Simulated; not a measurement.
**BN: Cu on a B site**

Aim: put Cu on a B site into a supercell of BN (P6_3mc host), relax it, and see where its spin, its levels and any extra charge sit.

Program: an electronic-structure code. Level of theory: DFT PBE, scalar-relativistic, plane waves, PAW. These are calculated values, not measurements.

**1. Starting point**

It takes space group P6_3mc (No. 186, hexagonal). Conventional cell: a = 2.554 Å, b = 2.554 Å, c = 4.227 Å, α = 90.00°, β = 90.00°, γ = 120.00°. Around B (site symmetry 3m) lie 4 N at 1.57 to 1.58 Å. N (site symmetry 3m) is surrounded by 4 B at 1.57 to 1.58 Å.

As a file:

```cif
data_structure
_symmetry_space_group_name_H-M 'P 1'
_symmetry_Int_Tables_number 1
_cell_length_a 6.1183
_cell_length_b 6.1183
_cell_length_c 8.7504
_cell_angle_alpha 109.494
_cell_angle_beta 109.494
_cell_angle_gamma 92.605
_cell_volume 286.52
loop_
_atom_site_label
_atom_site_type_symbol
_atom_site_fract_x
_atom_site_fract_y
_atom_site_fract_z
_atom_site_occupancy
B1 B 0.66680 0.33347 0.00000 1
B2 B 0.16680 0.83347 0.00000 1
B3 B 0.83347 0.00014 0.83333 1
B4 B 0.33347 0.50014 0.83333 1
B5 B 0.00014 0.66680 0.66667 1
B6 B 0.50014 0.16680 0.66667 1
B7 B 0.16681 0.33347 0.50000 1
B8 B 0.66680 0.83347 0.50000 1
B9 B 0.33347 0.00014 0.33333 1
B10 B 0.83347 0.50014 0.33333 1
B11 B 0.50014 0.66680 0.16667 1
B12 B 0.00014 0.16680 0.16667 1
B13 B 0.58347 0.91680 0.00000 1
B14 B 0.08347 0.41680 0.00000 1
B15 B 0.75014 0.58347 0.83333 1
B16 B 0.25014 0.08347 0.83333 1
B17 B 0.91680 0.25014 0.66667 1
B18 B 0.41680 0.75014 0.66667 1
B19 B 0.08347 0.91680 0.50000 1
B20 B 0.58347 0.41680 0.50000 1
B21 B 0.25014 0.58347 0.33333 1
B22 B 0.75014 0.08347 0.33333 1
B23 B 0.41680 0.25014 0.16667 1
B24 B 0.91680 0.75014 0.16667 1
N1 N 0.85403 0.52070 0.00000 1
N2 N 0.35403 0.02070 0.00000 1
N3 N 0.02070 0.18736 0.83333 1
N4 N 0.52070 0.68736 0.83333 1
N5 N 0.18736 0.85403 0.66667 1
N6 N 0.68736 0.35403 0.66667 1
N7 N 0.35403 0.52070 0.50000 1
N8 N 0.85403 0.02070 0.50000 1
N9 N 0.52070 0.18736 0.33333 1
N10 N 0.02070 0.68736 0.33333 1
N11 N 0.68736 0.85403 0.16667 1
N12 N 0.18736 0.35403 0.16667 1
N13 N 0.77070 0.10403 0.00000 1
N14 N 0.27070 0.60403 0.00000 1
N15 N 0.93736 0.77070 0.83333 1
N16 N 0.43736 0.27070 0.83333 1
N17 N 0.10403 0.43736 0.66667 1
N18 N 0.60403 0.93736 0.66667 1
N19 N 0.27070 0.10403 0.50000 1
N20 N 0.77070 0.60403 0.50000 1
N21 N 0.43736 0.77070 0.33333 1
N22 N 0.93736 0.27070 0.33333 1
N23 N 0.60403 0.43736 0.16667 1
N24 N 0.10403 0.93736 0.16667 1
```

The runs take a perfect supercell of 48 atoms; the defect goes to fractional position (0.667, 0.334, 0.000).

**2. The perfect supercell**

input.yaml reads:

```yaml
crystal:
  lattice:
    - [-3.830909, 2.211777, -4.226855]
    - [3.830909, -2.211777, -4.226855]
    - [-3.830909, -6.63533, 4.226855]
  atoms:
    - { symbol: B, position: [0.666805, 0.333471, 0.0] }
    - { symbol: B, position: [0.166805, 0.833471, 0.0] }
    - { symbol: B, position: [0.833472, 0.000138, 0.833333] }
    - { symbol: B, position: [0.333472, 0.500138, 0.833333] }
    - { symbol: B, position: [0.000138, 0.666804, 0.666667] }
    - { symbol: B, position: [0.500138, 0.166804, 0.666667] }
    - { symbol: B, position: [0.166805, 0.333471, 0.5] }
    - { symbol: B, position: [0.666805, 0.833471, 0.5] }
    - { symbol: B, position: [0.333472, 0.000138, 0.333333] }
    - { symbol: B, position: [0.833472, 0.500138, 0.333333] }
    - { symbol: B, position: [0.500138, 0.666804, 0.166667] }
    - { symbol: B, position: [0.000138, 0.166804, 0.166667] }
    - { symbol: B, position: [0.583471, 0.916805, 0.0] }
    - { symbol: B, position: [0.083471, 0.416805, 0.0] }
    - { symbol: B, position: [0.750138, 0.583472, 0.833333] }
    - { symbol: B, position: [0.250138, 0.083472, 0.833333] }
    - { symbol: B, position: [0.916804, 0.250138, 0.666667] }
    - { symbol: B, position: [0.416804, 0.750138, 0.666667] }
    - { symbol: B, position: [0.083471, 0.916805, 0.5] }
    - { symbol: B, position: [0.583471, 0.416805, 0.5] }
    - { symbol: B, position: [0.250138, 0.583472, 0.333333] }
    - { symbol: B, position: [0.750138, 0.083472, 0.333333] }
    - { symbol: B, position: [0.416804, 0.250138, 0.166667] }
    - { symbol: B, position: [0.916804, 0.750138, 0.166667] }
    - { symbol: "N", position: [0.854029, 0.520695, 0.0] }
    - { symbol: "N", position: [0.354029, 0.020695, 0.0] }
    - { symbol: "N", position: [0.020696, 0.187362, 0.833333] }
    - { symbol: "N", position: [0.520696, 0.687362, 0.833333] }
    - { symbol: "N", position: [0.187362, 0.854028, 0.666667] }
    - { symbol: "N", position: [0.687362, 0.354028, 0.666667] }
    - { symbol: "N", position: [0.354029, 0.520695, 0.5] }
    - { symbol: "N", position: [0.854029, 0.020695, 0.5] }
    - { symbol: "N", position: [0.520696, 0.187362, 0.333333] }
    - { symbol: "N", position: [0.020696, 0.687362, 0.333333] }
    - { symbol: "N", position: [0.687362, 0.854028, 0.166667] }
    - { symbol: "N", position: [0.187362, 0.354028, 0.166667] }
    - { symbol: "N", position: [0.770695, 0.104029, 0.0] }
    - { symbol: "N", position: [0.270695, 0.604029, 0.0] }
    - { symbol: "N", position: [0.937362, 0.770696, 0.833333] }
    - { symbol: "N", position: [0.437362, 0.270696, 0.833333] }
    - { symbol: "N", position: [0.104028, 0.437362, 0.666667] }
    - { symbol: "N", position: [0.604028, 0.937362, 0.666667] }
    - { symbol: "N", position: [0.270695, 0.104029, 0.5] }
    - { symbol: "N", position: [0.770695, 0.604029, 0.5] }
    - { symbol: "N", position: [0.437362, 0.770696, 0.333333] }
    - { symbol: "N", position: [0.937362, 0.270696, 0.333333] }
    - { symbol: "N", position: [0.604028, 0.437362, 0.166667] }
    - { symbol: "N", position: [0.104028, 0.937362, 0.166667] }
basis:
  ecutwfc: 420
  fft_grid_basis: typed
kpoints:
  mp_grid: { grid: [2, 2, 2] }
hamiltonian:
  xc: pbe
  pseudopotentials: { kind: paw }
scf:
  occupations: { method: gaussian, width: 0.05 }
output:
  forces: true
  stress: false
  eigenvalues: true
  bader: false
  write_density: true
  volumetric_format: npy
```

The run is started by

```console
dft run input.yaml --threads 4 --pin off --max-ram 10240MiB --backend cpu --events-out ev --progress --plain --runs-dir out
```

The program printed, cut to the lines that bear on the results:

```text
Warning: the atoms were moved onto the symmetric positions of the space group found under crystal.symmetry.tolerance 1.0e-5 (fractional; no operation is sought that the atoms, as they stand in a round, miss by more than twice it, and no atom is moved by as much as it), and the run uses [...]
Warning: RAYON_NUM_THREADS=4 ignored (pool sized by the plan → 4); use --threads N
[...]
Pseudopotentials: kind: paw
Pseudopotential: B, paw, valence charge 3, recommended cutoff 420 eV (normal), B.paw
Pseudopotential: N, paw, valence charge 5, recommended cutoff 420 eV (normal), N.paw
Functional definition: PBE
[...]
Crystal: 48 atoms, lattice volume = 286.517 Å³
Basis set: ecut = 420 eV, 5613 PW (Γ), exchange–correlation on 90×90×120 points (8 copies of the dense FFT grid, shifted against one another)
[...]
SCF iter   1: F=—  HF=-13013.786886 eV  |F-HF|=—  |Δ(HF+E_count)|=         —  Δρ=2.78e-3  dr2=1.16e-2  ethr=1.77e-3  ⟨swp⟩=6.0  Hψ=2978  notcnv=0  defer=90
[...]
SCF iter   6: F=-13013.790987 eV  HF=-13013.790987 eV  |F-HF|=2.11e-9  |Δ(HF+E_count)|=   4.74e-8  Δρ=9.18e-7  dr2=1.61e-9  ethr=2.34e-11  ⟨swp⟩=8.0  Hψ=2031  notcnv=0
[...]
SCF converged after 6 iterations
Free energy (F): -13013.790987 eV
[...]
E sigma→0 (E₀):  -13013.790987 eV
Fermi energy:    13.774957 eV
[...]
--- Forces (eV/Å), atoms counted from 1 ---
  atom   1  B     -0.00120094     0.00069336     0.01582910
  atom   2  B     -0.00120094     0.00069336     0.01582910
  atom   3  B     -0.00120094     0.00069336     0.01582910
  atom   4  B     -0.00120094     0.00069336     0.01582910
  atom   5  B     -0.00120094     0.00069336     0.01582910
  atom   6  B     -0.00120094     0.00069336     0.01582910
  atom   7  B     -0.00120094     0.00069336     0.01582910
  atom   8  B     -0.00120094     0.00069336     0.01582910
[...]
--- Band table (eV; the first three rows and the last of 5) ---
[...]
```

Wall time 1.9 s (4 threads of Intel Xeon Platinum 8488C (Sapphire Rapids), shared host); peak memory 1.2 GiB.

**3. Relaxing the defect cell**

Atoms within 3.2 Å of the site are nudged at random by about 0.03 Å, and the nearest get small starting moments, so that symmetry and spin can break.

input.yaml reads:

```yaml
crystal:
  lattice:
    - [-3.830909, 2.211777, -4.226855]
    - [3.830909, -2.211777, -4.226855]
    - [-3.830909, -6.63533, 4.226855]
  atoms:
    - { symbol: Cu, position: [0.6596701838, 0.3266446532, -0.0063167208], spin: 0.5 }
    - { symbol: B, position: [0.166805, 0.833471, 0.0] }
    - { symbol: B, position: [0.8299083382, -0.006252145, 0.831029007] }
    - { symbol: B, position: [0.335250261, 0.5000840403, 0.8334809499] }
    - { symbol: B, position: [0.000138, 0.666804, 0.666667] }
    - { symbol: B, position: [0.4931893995, 0.1661653354, 0.6687335875] }
    - { symbol: B, position: [0.166805, 0.333471, 0.5] }
    - { symbol: B, position: [0.666805, 0.833471, 0.5] }
    - { symbol: B, position: [0.333472, 0.000138, 0.333333] }
    - { symbol: B, position: [0.8267731252, 0.5006452556, 0.3351929493] }
    - { symbol: B, position: [0.4998654609, 0.6615472768, 0.1635977882] }
    - { symbol: B, position: [5.6999e-05, 0.1650345767, 0.1656383446] }
    - { symbol: B, position: [0.5930542385, 0.9145700963, -0.0006820814] }
    - { symbol: B, position: [0.0874121244, 0.4217445283, 0.0033405441] }
    - { symbol: B, position: [0.7463059412, 0.5860085642, 0.8287845501] }
    - { symbol: B, position: [0.2537199716, 0.0919411642, 0.8319335781] }
    - { symbol: B, position: [0.916804, 0.250138, 0.666667] }
    - { symbol: B, position: [0.416804, 0.750138, 0.666667] }
    - { symbol: B, position: [0.083471, 0.916805, 0.5] }
    - { symbol: B, position: [0.583471, 0.416805, 0.5] }
    - { symbol: B, position: [0.250138, 0.583472, 0.333333] }
    - { symbol: B, position: [0.750138, 0.083472, 0.333333] }
    - { symbol: B, position: [0.4158213234, 0.2447711782, 0.1644321673] }
    - { symbol: B, position: [0.9057407055, 0.7404021031, 0.1622054955] }
    - { symbol: "N", position: [0.8428444181, 0.5281897806, 0.0020532459], spin: 0.5 }
    - { symbol: "N", position: [0.3571909344, 0.022729373, 0.0008643226] }
    - { symbol: "N", position: [0.0207201539, 0.1851241023, 0.8330170029] }
    - { symbol: "N", position: [0.521873987, 0.6883730659, 0.8330489262] }
    - { symbol: "N", position: [0.187362, 0.854028, 0.666667] }
    - { symbol: "N", position: [0.6906453289, 0.3532007227, 0.6699377165] }
    - { symbol: "N", position: [0.354029, 0.520695, 0.5] }
    - { symbol: "N", position: [0.854029, 0.020695, 0.5] }
    - { symbol: "N", position: [0.520696, 0.187362, 0.333333] }
    - { symbol: "N", position: [0.0146018936, 0.6806332585, 0.3231137307] }
    - { symbol: "N", position: [0.687362, 0.854028, 0.166667] }
    - { symbol: "N", position: [0.187362, 0.354028, 0.166667] }
    - { symbol: "N", position: [0.7707690637, 0.1007908642, 0.0021531904], spin: 0.5 }
    - { symbol: "N", position: [0.270216899, 0.5982742794, -0.0051218811] }
    - { symbol: "N", position: [0.937362, 0.770696, 0.833333] }
    - { symbol: "N", position: [0.4475732183, 0.2680240209, 0.8353083098], spin: 0.5 }
    - { symbol: "N", position: [0.104028, 0.437362, 0.666667] }
    - { symbol: "N", position: [0.6033792968, 0.94632256, 0.6632902462] }
    - { symbol: "N", position: [0.270695, 0.104029, 0.5] }
    - { symbol: "N", position: [0.770695, 0.604029, 0.5] }
    - { symbol: "N", position: [0.437362, 0.770696, 0.333333] }
    - { symbol: "N", position: [0.9475445169, 0.2720938349, 0.3369186728] }
    - { symbol: "N", position: [0.6133767889, 0.4420681035, 0.1685654565], spin: 0.5 }
    - { symbol: "N", position: [0.104028, 0.937362, 0.166667] }
magnetization:
  spin_polarized: true
basis:
  ecutwfc: 420
  fft_grid_basis: typed
kpoints:
  mp_grid: { grid: [2, 2, 2] }
hamiltonian:
  xc: pbe
  pseudopotentials: { kind: paw }
scf:
  occupations: { method: gaussian, width: 0.05 }
output:
  forces: true
  stress: false
  eigenvalues: false
  bader: false
  write_density: false
  volumetric_format: npy
  populations: true
relax:
  adjacent_minimum: "off"
  max_steps: 30
  f_tol: 0.05
```

The run is started by

```console
dft run input.yaml --threads 4 --pin off --max-ram 10240MiB --backend cpu --events-out ev --progress --plain --runs-dir out
```

The program printed:

```text
settings of this run that can trade accuracy for cost: output.eigenvalues: false. Do not mix this run's numbers with those of runs without the same settings; the input reference describes each key
Warning: RAYON_NUM_THREADS=4 ignored (pool sized by the plan → 4); use --threads N
Engine: dft, x86_64-unknown-linux-gnu
Pseudopotentials: kind: paw
Pseudopotential: Cu, paw, valence charge 19, recommended cutoff 420 eV (normal), Cu.paw
Pseudopotential: B, paw, valence charge 3, recommended cutoff 420 eV (normal), B.paw
Pseudopotential: N, paw, valence charge 5, recommended cutoff 420 eV (normal), N.paw
Functional definition: PBE
  parameter kappa = 0.804
  parameter beta = 0.06672455060314922
  exchange = pbe_x(kappa = kappa, mu = beta*pi^2/3)
  correlation = pbe_c(beta = beta)
Crystal: 48 atoms, lattice volume = 286.517 Å³
Basis set: ecut = 420 eV, 5613 PW (Γ), exchange–correlation on 90×90×120 points (8 copies of the dense FFT grid, shifted against one another)
Bands: 154, of which v1, the nominal top of the filled ones, is band 104 counted from 1 (103 counted from 0)
Symmetry: 1 space group operations
Space group: P1 (ITA 1), of the structure as read, at distance tolerance 6.6e-5 Å
Magnetic group: BNS 1.1 (UNI 1), of the structure as read, at distance tolerance 6.6e-5 Å
k-points: 8
Non-local potential: Cu, projectors of the file, l = 0: 3, l = 1: 2, l = 2: 3, l = 3: 1
Non-local potential: B, projectors of the file, l = 0: 2, l = 1: 2, l = 2: 1
Non-local potential: N, projectors of the file, l = 0: 2, l = 1: 2, l = 2: 1
PAW form: soft (Blöchl's): semilocal exchange-correlation on the pseudo side does not see the compensation charge
PAW one-centre angular grid: Cu, 590 points (default); XC on 64 Gauss nodes
PAW one-centre angular grid: B, 110 points (default); XC on 64 Gauss nodes
PAW one-centre angular grid: N, 110 points (default); XC on 64 Gauss nodes
Initial density: superposition of atomic densities (chi_scale 0.1, normalization cell, long waves kept (reshape's long-wave potential 0.34 eV rms))
Starting moments: Σ|m| = 2.5 μB on 5 of 48 sites
Initial wavefunctions: pseudopotential atomic-orbital guess
Functional: x = pbe(κ = 0.804, μ = 0.2195149727645171), c = pbe(β = 0.06672455060314922)
SCF iter   1: F=—  HF=-19483.499685 eV  |F-HF|=—  |Δ(HF+E_count)|=         —  Δρ=7.59e-2 (↑7.11e-2 ↓7.59e-2)  dr2=5.44e1  dr2_m=2.07e-1  M=1.423 μB ∫|m|=1.494 μB  β_m=0.30  ethr=3.10e-3  ⟨swp⟩=6.0  Hψ=10020  notcnv=0  defer=355
preconditioner: auto → Kerker (q_TF=auto, 2.586 Å⁻¹)  [metal: Δε(μ)=0.023 eV  Ē_g=17.807 eV  σ=0.050 eV  W_gap=0.26  n_scr=86 (ndim 8)  ℏωp=31.0 eV  f_vac=0.000  D(μ)=10.35/eV (n_scr^D=78)]
spin=Collinear: Kerker preconditioning applied to the charge; magnetization (m = ρ↑ − ρ↓) channel mixes plain (no charge-response kernel on spin).
SCF iter   2: F=—  HF=-19473.707881 eV  |F-HF|=—  |Δ(HF+E_count)|=    9.79e0  Δρ=5.09e-2 (↑4.75e-2 ↓5.09e-2)  dr2=2.36e1  dr2_m=1.73e-1  M=1.722 μB ∫|m|=1.755 μB  β_m=0.30  ethr=3.10e-3  ⟨swp⟩=2.4  Hψ=4192  notcnv=0  defer=679
SCF iter   3: F=—  HF=-19467.638768 eV  |F-HF|=—  |Δ(HF+E_count)|=    6.07e0  Δρ=2.19e-2 (↑2.19e-2 ↓2.13e-2)  dr2=4.19e0  dr2_m=5.33e-2  M=1.680 μB ∫|m|=1.706 μB  β_m=0.30  ethr=3.10e-3  ⟨swp⟩=2.8  Hψ=4442  notcnv=0  defer=679
SCF iter   4: F=—  HF=-19467.151780 eV  |F-HF|=—  |Δ(HF+E_count)|=   4.87e-1  Δρ=1.58e-2 (↑1.44e-2 ↓1.58e-2)  dr2=1.81e0  dr2_m=7.32e-2  M=1.848 μB ∫|m|=1.868 μB  β_m=0.30  ethr=2.02e-3  ⟨swp⟩=2.0  Hψ=2088  notcnv=0  defer=679
SCF iter   5: F=—  HF=-19466.935685 eV  |F-HF|=—  |Δ(HF+E_count)|=   2.16e-1  Δρ=7.26e-3 (↑5.49e-3 ↓7.26e-3)  dr2=1.98e-1  dr2_m=6.46e-2  M=1.956 μB ∫|m|=1.973 μB  β_m=0.30  ethr=8.71e-4  ⟨swp⟩=3.3  Hψ=4363  notcnv=0  defer=675
SCF iter   6: F=—  HF=-19466.957100 eV  |F-HF|=—  |Δ(HF+E_count)|=   2.14e-2  Δρ=5.03e-3 (↑4.48e-3 ↓5.03e-3)  dr2=1.30e-1  dr2_m=3.60e-2  M=1.974 μB ∫|m|=1.992 μB  β_m=0.30  ethr=9.51e-5  ⟨swp⟩=1.2  Hψ=1792  notcnv=0  defer=675
[... 118 lines left out ...]
    - { symbol: B, position: [0.08169765888012603, 0.9156457836470264, 0.4983673180134826] }
    - { symbol: B, position: [0.5829679850456427, 0.41693209088716865, 0.5008819496359977] }
    - { symbol: B, position: [0.2481138277079904, 0.5837467289725856, 0.3336322711022097] }
    - { symbol: B, position: [0.7495865653333654, 0.08313687628613953, 0.3333742191720305] }
    - { symbol: B, position: [0.414579376016961, 0.25300059560467697, 0.17114420771306138] }
    - { symbol: B, position: [0.9238368589278843, 0.7564768686331249, 0.16833655576994375] }
    - { symbol: N, position: [0.8826253628986909, 0.5507684467906444, 0.0006431370836751799] }
    - { symbol: N, position: [0.3574443570276874, 0.022996187678386487, -0.00046515381535924827] }
    - { symbol: N, position: [0.01700636469260025, 0.1874807311849026, 0.8329477008375259] }
    - { symbol: N, position: [0.5193130759788144, 0.6822804062033498, 0.8303658634911064] }
    - { symbol: N, position: [0.18516126250808557, 0.8504406080925342, 0.6637177225846581] }
    - { symbol: N, position: [0.6859819389119747, 0.35322129284273324, 0.6664617472989234] }
    - { symbol: N, position: [0.35257783746621496, 0.519541099525116, 0.4991132457535881] }
    - { symbol: N, position: [0.8529428530817788, 0.02001624972505625, 0.4999135690790305] }
    - { symbol: N, position: [0.5212966359377748, 0.18699129926713304, 0.33531449393943147] }
    - { symbol: N, position: [0.019540210006727593, 0.6870669085337653, 0.33302075132248443] }
    - { symbol: N, position: [0.6887609552659828, 0.8524182186595266, 0.168798181958141] }
    - { symbol: N, position: [0.18400379690558966, 0.354465604655932, 0.16617689401117058] }
    - { symbol: N, position: [0.7865859126882914, 0.0636977096941464, -0.0012188927649886272] }
    - { symbol: N, position: [0.27783422938641855, 0.6045249983119781, -0.0004088204693356301] }
    - { symbol: N, position: [0.9431099666324989, 0.7691422096874219, 0.8285527425701631] }
    - { symbol: N, position: [0.4013381085716352, 0.25913983685220504, 0.8075133518955515] }
    - { symbol: N, position: [0.09843649994469535, 0.43716537034108444, 0.6629303118703467] }
    - { symbol: N, position: [0.6021332228693311, 0.9364914382294371, 0.6665713054414292] }
    - { symbol: N, position: [0.26666444756305285, 0.10236024396660134, 0.4957079830284599] }
    - { symbol: N, position: [0.7704684831762175, 0.6060640573012104, 0.5033177335539303] }
    - { symbol: N, position: [0.43493417357340747, 0.7744042631922439, 0.33608735058141936] }
    - { symbol: N, position: [0.9350056240053506, 0.2699441273822956, 0.3321649160033341] }
    - { symbol: N, position: [0.5941065972233763, 0.45330200887232536, 0.19132330319815777] }
    - { symbol: N, position: [0.1140244336616077, 0.9410622589150032, 0.17053954787133413] }
--- Löwdin populations: 48 sites ---
  site symbol       q [e]    m [muB]
     0     Cu     17.7686     0.5688
     1      B      2.6735    -0.0011
     2      B      2.7143    -0.0047
     3      B      2.7105    -0.0076
     4      B      2.6970     0.0042
     5      B      2.7094    -0.0070
     6      B      2.6821    -0.0014
     7      B      2.6822    -0.0013
     8      B      2.6966     0.0044
     9      B      2.7090    -0.0072
    10      B      2.7097    -0.0074
    11      B      2.7148    -0.0050
    12      B      2.7043    -0.0060
    13      B      2.7057    -0.0042
    14      B      2.7016    -0.0036
    15      B      2.7027    -0.0072
    16      B      2.6819    -0.0012
    17      B      2.6817    -0.0011
    18      B      2.6806    -0.0015
    19      B      2.6806    -0.0015
    20      B      2.6814    -0.0012
    21      B      2.6820    -0.0011
    22      B      2.7031    -0.0079
    23      B      2.7005    -0.0048
    24      N      5.4377     0.2063
    25      N      5.3055     0.0451
    26      N      5.2905     0.0176
    27      N      5.2900     0.0115
    28      N      5.2865     0.0125
    29      N      5.2886     0.0079
    30      N      5.2885     0.0030
    31      N      5.2886     0.0033
    32      N      5.2861     0.0136
    33      N      5.2876     0.0085
    34      N      5.2896     0.0135
    35      N      5.2894     0.0177
    36      N      5.4318     0.2254
    37      N      5.2897     0.0316
    38      N      5.2793     0.0436
    39      N      5.3990     0.2957
    40      N      5.2821     0.0322
    41      N      5.2915     0.0123
    42      N      5.2790     0.0353
    43      N      5.2793     0.0354
    44      N      5.2827     0.0304
    45      N      5.2920     0.0117
    46      N      5.3963     0.3018
    47      N      5.2785     0.0446
  spilling = 0.003924 (of n_electrons = 208.000000)
settings of this run that can trade accuracy for cost: output.eigenvalues: false. Do not mix this run's numbers with those of runs without the same settings; the input reference describes each key
```

Run time: 86 s. Hardware: 4 threads of Intel Xeon Platinum 8488C (Sapphire Rapids), shared host; peak memory 1.6 GiB.

| step | energy from step 1 (eV) | largest force component (eV/Å) |
| --- | --- | --- |
| 1 | 0.000 | 17.728 |
| 2 | -5.642 | 7.858 |
| 3 | -7.690 | 0.707 |
| 4 | -7.733 | 0.175 |
| 5 | -7.734 | 0.189 |
| 6 | -7.737 | 0.109 |
| 7 | -7.738 | 0.064 |
| 8 | -7.738 | 0.019 |
| 9 | -7.738 | 0.006 |
| 10 | -7.738 | 0.005 |
| 11 | -7.738 | 0.004 |
| 12 | -7.738 | 0.007 |

(Continued in part 2 of 4.)
